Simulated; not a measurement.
# MnO: how well frozen cores do, part 2 of 3

Does the method matter for MnO? The same cell, functional and mesh are run with LAPW, all electrons, PAW on the default files and datasets made for this crystal.

DFT PBE; a database cell (COD). «Crystal datasets» are all-electron PAW datasets made for this crystal. Earlier steps stand in the parts before.

## (3) PAW on the default files

input.yaml reads:

```yaml
crystal:
  lattice:
    - [3.3717009293, 0.0, 0.0]
    - [-1.6858504646, 2.9199786587, 0.0]
    - [0.0, 0.0, 5.3855]
  atoms:
    - { symbol: Mn, position: [0.3333333333, 0.6666666667, 0.01096], spin: 4.0 }
    - { symbol: Mn, position: [0.6666666667, 0.3333333333, 0.51096], spin: 4.0 }
    - { symbol: O, position: [0.3333333333, 0.6666666667, 0.37547] }
    - { symbol: O, position: [0.6666666667, 0.3333333333, 0.87547] }
magnetization:
  spin_polarized: true
kpoints:
  mp_grid: { grid: [14, 14, 8] }
  band_path:
    path:
      - [0.0, 0.0, 0.0]
      - [0.5, 0.0, 0.0]
      - [0.3333333333, 0.3333333333, 0.0]
      - [0.0, 0.0, 0.0]
      - [0.0, 0.0, 0.5]
      - [0.5, 0.0, 0.5]
      - [0.3333333333, 0.3333333333, 0.5]
      - [0.0, 0.0, 0.5]
      - [0.5, 0.0, 0.5]
    npoints: 14
scf:
  occupations: { method: fermi_dirac, width: 0.05 }
hamiltonian:
  xc: pbe
  pseudopotentials: { kind: paw }
output:
  forces: true
  stress: true
  eigenvalues: true
  efg: { contact_densities: true }
  populations: true
  bader: true
  dos: { projected: true, de: 0.2, e_range: [-14, 8] }
  write_density: true
  write_potential: true
  elf: true
  volumetric_format: npy
```

Launch:

```sh
$ dft run input.yaml --threads 1 --pin off --max-ram 6144MiB --backend cpu --events-out ev --progress --plain --runs-dir out
```

Output:

```text
Engine: dft
Pseudopotentials: kind: paw
Pseudopotential: Mn, paw, valence charge 15, recommended cutoff 420 eV (normal)
Pseudopotential: O, paw, valence charge 6, recommended cutoff 420 eV (normal)
Functional definition: PBE
  parameter kappa = 0.804
  parameter beta = 0.06672455060314922
  exchange = pbe_x(kappa = kappa, mu = beta*pi^2/3)
  correlation = pbe_c(beta = beta)
Crystal: 4 atoms, lattice volume = 53.022 Å³
Basis set: ecut = 420 eV, 1085 PW (Γ), exchange–correlation on 48×48×72 points (8 copies of the dense FFT grid, shifted against one another)
Bands: 30, of which v1, the nominal top of the filled ones, is band 21 counted from 1 (20 counted from 0)
Symmetry: 12 space group operations
Space group: P63mc (ITA 186), of the structure as read, at distance tolerance 3.8e-5 Å
Magnetic group: BNS 186.203 (UNI 1433), of the structure as read, at distance tolerance 3.8e-5 Å
k-points: 120 of 1568 (time reversal used)
Non-local potential: Mn, projectors of the file, l = 0: 3, l = 1: 2, l = 2: 3, l = 3: 1
Non-local potential: O, projectors of the file, l = 0: 2, l = 1: 2, l = 2: 1
PAW form: soft (Blöchl's): semilocal exchange-correlation on the pseudo side does not see the compensation charge
PAW one-centre angular grid: Mn, 590 points (default); XC on 64 Gauss nodes
PAW one-centre angular grid: O, 110 points (default); XC on 64 Gauss nodes
Initial density: superposition of atomic densities (chi_scale 0.1, normalization cell, long waves kept (reshape's long-wave potential 0.00 eV rms))
Starting moments: Σ|m| = 8 μB on 2 of 4 sites
Initial wavefunctions: pseudopotential atomic-orbital guess
Functional: x = pbe(κ = 0.804, μ = 0.2195149727645171), c = pbe(β = 0.06672455060314922)
SCF iter   1: F=—  HF=-8933.124900 eV  |F-HF|=—  |Δ(HF+E_count)|=         —  Δρ=1.40e-1 (↑1.40e-1 ↓4.92e-2)  dr2=9.32e0  dr2_m=2.80e0  M=9.848 μB ∫|m|=9.848 μB  β_m=0.30  ethr=3.10e-3  ⟨swp⟩=5.0  Hψ=24557  notcnv=0
Mixer restart at iter 1: flushing history
preconditioner: auto → Kerker (q_TF=auto, 2.624 Å⁻¹)  [metal: Δε(μ)=0.017 eV  Ē_g=9.689 eV  σ=0.050 eV  W_gap=0.08  n_scr=22 (ndim 8)  ℏωp=26.0 eV  f_vac=0.000  D(μ)=1.62/eV (n_scr^D=10)]
spin=Collinear: Kerker preconditioning applied to the charge; magnetization (m = ρ↑ − ρ↓) channel mixes plain (no charge-response kernel on spin).
SCF iter   2: F=—  HF=-8932.488275 eV  |F-HF|=—  |Δ(HF+E_count)|=   6.37e-1  Δρ=8.12e-2 (↑8.12e-2 ↓3.05e-2)  dr2=2.66e0  dr2_m=1.23e0  M=9.977 μB ∫|m|=9.977 μB  β_m=0.47  ethr=3.10e-3  ⟨swp⟩=2.9  Hψ=16577  notcnv=0  defer=368
SCF iter   3: F=—  HF=-8932.368626 eV  |F-HF|=—  |Δ(HF+E_count)|=   1.20e-1  Δρ=1.63e-2 (↑1.63e-2 ↓1.33e-2)  dr2=3.70e-1  dr2_m=4.13e-2  M=9.980 μB ∫|m|=9.980 μB  β_m=0.56  ethr=3.10e-3  ⟨swp⟩=3.0  Hψ=13649  notcnv=0  defer=368
SCF iter   4: F=—  HF=-8932.327942 eV  |F-HF|=—  |Δ(HF+E_count)|=   4.07e-2  Δρ=6.66e-3 (↑6.66e-3 ↓5.94e-3)  dr2=7.91e-2  dr2_m=3.45e-3  M=9.990 μB ∫|m|=9.990 μB  β_m=0.78  ethr=8.82e-4  ⟨swp⟩=2.2  Hψ=10507  notcnv=0  defer=364
SCF iter   5: F=—  HF=-8932.339427 eV  |F-HF|=—  |Δ(HF+E_count)|=         —  Δρ=4.40e-3 (↑4.40e-3 ↓2.23e-3)  dr2=1.30e-2  dr2_m=1.27e-3  M=9.992 μB ∫|m|=9.992 μB  β_m=0.78  ethr=1.88e-4  ⟨swp⟩=2.1  Hψ=11775  notcnv=0  defer=364
Mixer restart at iter 5: flushing history
SCF iter   6: F=—  HF=-8932.343431 eV  |F-HF|=—  |Δ(HF+E_count)|=   4.00e-3  Δρ=1.66e-3 (↑1.66e-3 ↓1.03e-3)  dr2=3.56e-3  dr2_m=1.99e-4  M=9.995 μB ∫|m|=9.995 μB  β_m=0.75  ethr=3.10e-5  ⟨swp⟩=2.0  Hψ=13592  notcnv=0  defer=364
SCF iter   7: F=—  HF=-8932.344356 eV  |F-HF|=—  |Δ(HF+E_count)|=   9.25e-4  Δρ=9.50e-4 (↑9.50e-4 ↓7.01e-4)  dr2=1.27e-3  dr2_m=4.85e-5  M=9.994 μB ∫|m|=9.994 μB  β_m=0.87  ethr=8.47e-6  ⟨swp⟩=2.3  Hψ=12989  notcnv=0  defer=364
SCF iter   8: F=—  HF=-8932.345337 eV  |F-HF|=—  |Δ(HF+E_count)|=   9.82e-4  Δρ=3.89e-4 (↑3.89e-4 ↓3.54e-4)  dr2=3.31e-4  dr2_m=6.26e-6  M=9.994 μB ∫|m|=9.994 μB  β_m=0.94  ethr=3.02e-6  ⟨swp⟩=2.1  Hψ=10289  notcnv=0  defer=364
SCF iter   9: F=—  HF=-8932.345683 eV  |F-HF|=—  |Δ(HF+E_count)|=   3.46e-4  Δρ=1.71e-4 (↑1.71e-4 ↓1.17e-4)  dr2=3.15e-5  dr2_m=1.54e-6  M=9.995 μB ∫|m|=9.995 μB  β_m=0.97  ethr=7.87e-7  ⟨swp⟩=2.0  Hψ=9819  notcnv=0  defer=364
SCF iter  10: F=—  HF=-8932.345866 eV  |F-HF|=—  |Δ(HF+E_count)|=   1.83e-4  Δρ=3.74e-5 (↑3.74e-5 ↓3.47e-5)  dr2=2.04e-6  dr2_m=6.82e-8  M=9.995 μB ∫|m|=9.995 μB  β_m=0.98  ethr=7.51e-8  ⟨swp⟩=2.1  Hψ=10785  notcnv=0  defer=364
SCF iter  11: F=—  HF=-8932.345866 eV  |F-HF|=—  |Δ(HF+E_count)|=   7.82e-7  Δρ=1.04e-5 (↑1.01e-5 ↓1.04e-5)  dr2=2.41e-7  dr2_m=5.81e-9  M=9.995 μB ∫|m|=9.995 μB  β_m=0.99  ethr=4.86e-9  ⟨swp⟩=2.4  Hψ=10959  notcnv=0  defer=364
SCF iter  12: F=-8932.345867 eV  HF=-8932.345867 eV  |F-HF|=5.82e-8  |Δ(HF+E_count)|=   1.73e-7  Δρ=9.36e-6 (↑5.07e-6 ↓9.36e-6)  dr2=8.65e-8  dr2_m=4.76e-9  M=9.995 μB ∫|m|=9.995 μB  ethr=2.38e-10  ⟨swp⟩=8.2  Hψ=43437  notcnv=0
SCF 1 converged in 12 iterations: F = -8932.345867 eV  dr2 = 8.65e-8
WARN: an SCF from antiferromagnetic starting moments (-4.42, 4.42, 0.00, 0.00 Bohr magnetons, atom by atom) was not made, by what the run has read of turns of its moments that order reads lower: the deck asks for what bars it, or types moments that do (magnetization.spin_polarized, in the input reference, names some of the keys), or the run goes by scf.lower_state_search: light, the default, which as a rule tries one only behind a close that has lost an order of both signs, or on which an open d or half-filled 4f shell of a PAW file has lost a moment that was set nearer to Hund's than to what is left; or, under a Hubbard U, one that names an f shell that the input leaves bare beside given moments, or a larger moment for a shell of low spin that is given one. standard, with a start from the atoms, tries one behind each close (in a relaxation, ahead of its steps or at their end). To set out from that order, type those moments (crystal.atoms[].spin; where shells were raised to Hund's moment, beside crystal.symmetry.detect: false) under scf.lower_state_search: light. The bands of the close that named these starting moments, or of the one ahead of a search that led to it (under cold or Methfessel-Paxton smearing those of the Gaussian ahead of it) read a cost of -698.23 meV for the turn to them, carried on from a small turn (-698.23 by the pairs of d shells alone)
NSCF: frozen V_eff on 113 k-points
SCF converged after 12 iterations
Magnetization: 9.9947 μB (25.9973 up, 16.0027 down)
Absolute magnetization: 9.9947 μB (∫|ρ↑−ρ↓|, with the PAW one-centre terms)
Spin contamination: 0.0122 ħ² per cell (⟨S²⟩ above its minimum at these occupations)
Per-site moments (μB) at R_I (Å): [(3.8396581425865954, 0.8097657995625), (3.8396581425865968, 0.8097657995624999), (0.22757406361583665, 0.8097657995625), (0.22757406361583593, 0.8097657995624999)]
Free energy (F): -8932.345867 eV
Harris-Foulkes:  -8932.345867 eV  (|F-HF|=5.82e-8)
Internal energy: -8932.343140 eV  (E = F + TS)
E sigma→0 (E₀):  -8932.344503 eV
Entropy (-TS):   -0.002726 eV (-0.682 meV/atom)
Fermi energy:    10.770774 eV
--- Per-component energies (eV) ---
  E_band       = -612.249362
  E_kinetic    = 947.705555
  E_local      = -5221.403188  (includes V_loc(G=0)·N_el)
  E_nonlocal   = 603.674886
  E_hartree    = 2108.837083
  E_xc         = -368.861047
  E_vxc        = -471.127863  (∫ρ·V_xc dr)
  E_paw        = -2930.128012  (= ΣΔE_a)
  E_vpaw       = -688.780202  (= ΣTr[D̂ρ^β])
  E_aug_tail   = 0.004825  (compensation charges beyond the density's cutoff)
  E_ewald      = -4072.173242
  E_smearing   = -0.002726  (= −TS)
  E_closure    = 0.000000  (closes the sum)
  Σ components = -8932.345867   (vs F -8932.345867, Δ=0.00e0)
--- Forces (eV/Å), atoms counted from 1 ---
  atom   1  Mn    -0.00000000    -0.00000000    -0.63222044
  atom   2  Mn     0.00000000    -0.00000000    -0.63222044
  atom   3  O      0.00000000     0.00000000     0.63224560
  atom   4  O     -0.00000000     0.00000000     0.63224560
  max |Σ_I F_I| component: 5.03e-5 eV/Å
--- Stress (GPa, compression-positive) ---
        3.401332       0.000000      -0.000000
        0.000000       3.401332       0.000000
       -0.000000       0.000000      11.405676
  P = ⅓ Tr σ = 6.0694 GPa (60.694 kbar)
--- PAW observables at the nuclei: V_zz in 10²¹ V/m², potentials from the cell's mean, atoms counted from 1 ---
  atom   1  Mn V_zz =    -2.673421   η = 0.0000   by run symmetry: allowed
            electrostatic potential = -3029.332419 V   contact ρ = 87782.742405 e/Å³   contact ρ_s (e/Å³): all electrons -2.523950, valence +6.737223
  atom   2  Mn V_zz =    -2.673421   η = 0.0000   by run symmetry: allowed
            electrostatic potential = -3029.332419 V   contact ρ = 87782.742405 e/Å³   contact ρ_s (e/Å³): all electrons -2.523950, valence +6.737223
  atom   3  O  V_zz =    +0.133509   η = 0.0000   by run symmetry: allowed
            electrostatic potential = -623.612007 V   contact ρ = 2157.059053 e/Å³   contact ρ_s (e/Å³): all electrons +2.094814, valence +2.409597
  atom   4  O  V_zz =    +0.133509   η = 0.0000   by run symmetry: allowed
            electrostatic potential = -623.612007 V   contact ρ = 2157.059053 e/Å³   contact ρ_s (e/Å³): all electrons +2.094814, valence +2.409597
--- Band table (eV; the first three rows and the last of 240) ---
  k-point 0 ↑: bands = ["-71.0503", "-71.0472", "-39.8210", "-39.8188", "-39.8188", "-39.8128", "-39.8128", "-39.7833", "-9.3125", "-8.7911", "3.6015", "4.3226", "4.5005", "4.5005", "4.8523", "4.8523", "7.5886", "7.5886", "8.0853", "8.1310", "8.1310", "9.2382", "9.6863", "9.6863", "10.7510", "10.7510", "10.8182", "14.4605", "16.3169", "22.2535"]
  k-point 1 ↑: bands = ["-71.0501", "-71.0473", "-39.8196", "-39.8186", "-39.8186", "-39.8130", "-39.8130", "-39.7848", "-9.2923", "-8.8105", "3.5865", "4.2471", "4.5088", "4.5088", "4.8332", "4.8332", "7.6159", "7.6159", "8.1226", "8.1226", "8.2036", "9.3337", "9.7209", "9.7209", "10.7088", "10.7088", "10.8409", "14.1271", "16.6541", "22.2396"]
  k-point 2 ↑: bands = ["-71.0498", "-71.0476", "-39.8179", "-39.8179", "-39.8155", "-39.8136", "-39.8136", "-39.7889", "-9.2350", "-8.8658", "3.5644", "4.0610", "4.5342", "4.5342", "4.7804", "4.7804", "7.6919", "7.6919", "8.0894", "8.0894", "8.5154", "9.5081", "9.8244", "9.8244", "10.5884", "10.5884", "10.9709", "13.4493", "17.3551", "21.3835"]
  k-point 119 ↓: bands = ["-66.2122", "-66.2122", "-35.1063", "-35.1063", "-35.0915", "-35.0915", "-35.0679", "-35.0679", "-8.2722", "-8.2722", "4.7152", "4.7152", "5.1717", "5.1717", "6.1272", "6.1272", "11.3658", "11.3658", "12.2460", "12.2460", "12.6942", "12.6942", "12.9353", "12.9353", "13.3407", "13.3407", "17.8955", "17.8955", "18.5858", "18.5858"]
--- Löwdin populations: 4 sites ---
  site symbol       q [e]    m [muB]
     0     Mn     13.8071     4.5862
     1     Mn     13.8071     4.5862
     2      O      7.0441     0.3395
     3      O      7.0441     0.3395
  spilling = 0.007084 (of n_electrons = 42.000000)
--- Bader charges: 4 sites ---
  site symbol  charge [e]  shift [e]    m [muB]
     0     Mn      1.3537     0.0021     4.5671
     1     Mn      1.3537     0.0021     4.5671
     2      O     -1.3537     0.0021     0.4302
     3      O     -1.3537     0.0021     0.4302
  estimated error of the sums over rays = 2.9e-4 e
```

Caution: the run may have ended on a state that is not the lowest.

It took 2.1 min on 1 thread of Arm Neoverse V1, shared host; peak memory 0.64 GiB.

Result: pressure 6.07 GPa; no gap; largest force 0.632 eV/Å; spin moments Mn1 3.84, O3 0.23 μB; Vzz Mn1 -2.67 (η = 0.00), O3 0.13 (η = 0.00) (10²¹ V/m²).

| atom | Bader charge (e) | basin volume (Å³) |
| --- | --- | --- |
| Mn1 | +1.35 | 12.25 |
| O3 | -1.35 | 14.26 |

Density in a lattice plane of the grid's cell (edges 3.37 and 5.39 Å, at 0.333 of the third edge), which holds Mn and O.

Ten even steps from '0' (0.05 e/Å³) to '9' (23.58 e/Å³):
```
0000000001111000
0000000001222100
0000000001222100
0000000001111000
0000000000000000
0000000000000000
0000000000000000
0000000001232000
0000000014785200
0000000025996300
0000000013554100
0000000000111000
0000000000000000
0000000000000000
0000000000000000
0000000000000000
0000000000000000
0000000000000000
0000000000000000
0000000000000000
```
Columns run along the first of these edges and rows up along the second, over one cell in 16 and 20 even steps from the bottom left corner. Atoms in the plane (fractional): Mn at (0.67, 0.51), O at (0.67, 0.88).

ELF in the same plane.

Values, 12 rows by 8 columns:
```
0.20 0.11 0.11 0.40 0.80 0.59 0.70 0.77
0.30 0.08 0.12 0.49 0.80 0.59 0.69 0.77
0.19 0.06 0.08 0.30 0.61 0.74 0.72 0.52
0.10 0.06 0.07 0.11 0.12 0.16 0.14 0.11
0.12 0.12 0.13 0.15 0.44 0.71 0.65 0.32
0.12 0.29 0.25 0.16 0.56 0.86 0.81 0.40
0.20 0.52 0.45 0.15 0.33 0.61 0.56 0.20
0.31 0.54 0.49 0.23 0.12 0.20 0.17 0.11
0.19 0.30 0.28 0.16 0.09 0.10 0.09 0.10
0.10 0.14 0.13 0.09 0.06 0.07 0.06 0.07
0.12 0.19 0.17 0.12 0.21 0.36 0.33 0.16
0.12 0.19 0.17 0.19 0.64 0.80 0.78 0.49
```
Columns run along the first of these edges and rows up along the second, over one cell in 8 and 12 even steps from the bottom left corner. Atoms in the plane (fractional): Mn at (0.67, 0.51), O at (0.67, 0.88).

Both are smooth fields of the valence electrons: close to the nuclei they are not physical.

Spin density (up less down) in a lattice plane of the grid's cell (edges 3.37 and 5.39 Å, at 0.333 of the third edge), which holds Mn and O.

Ten even steps from '0' (0.00 e/Å³) to '9' (7.42 e/Å³):
```
0000000000000000
0000000000000000
0000000000000000
0000000000000000
0000000000000000
0000000000000000
0000000000000000
0000000001232100
0000000014785200
0000000025996200
0000000013553100
0000000001111000
0000000000000000
0000000000000000
0000000000000000
0000000000000000
0000000000000000
0000000000000000
0000000000000000
0000000000000000
```
Columns run along the first of these edges and rows up along the second, over one cell in 16 and 20 even steps from the bottom left corner. Atoms in the plane (fractional): Mn at (0.67, 0.51), O at (0.67, 0.88).

Maxima of ELF outside the ion cores: 0.83 in the shell around O, 0.7 Å from O.

(Continued in part 3 of 3.)
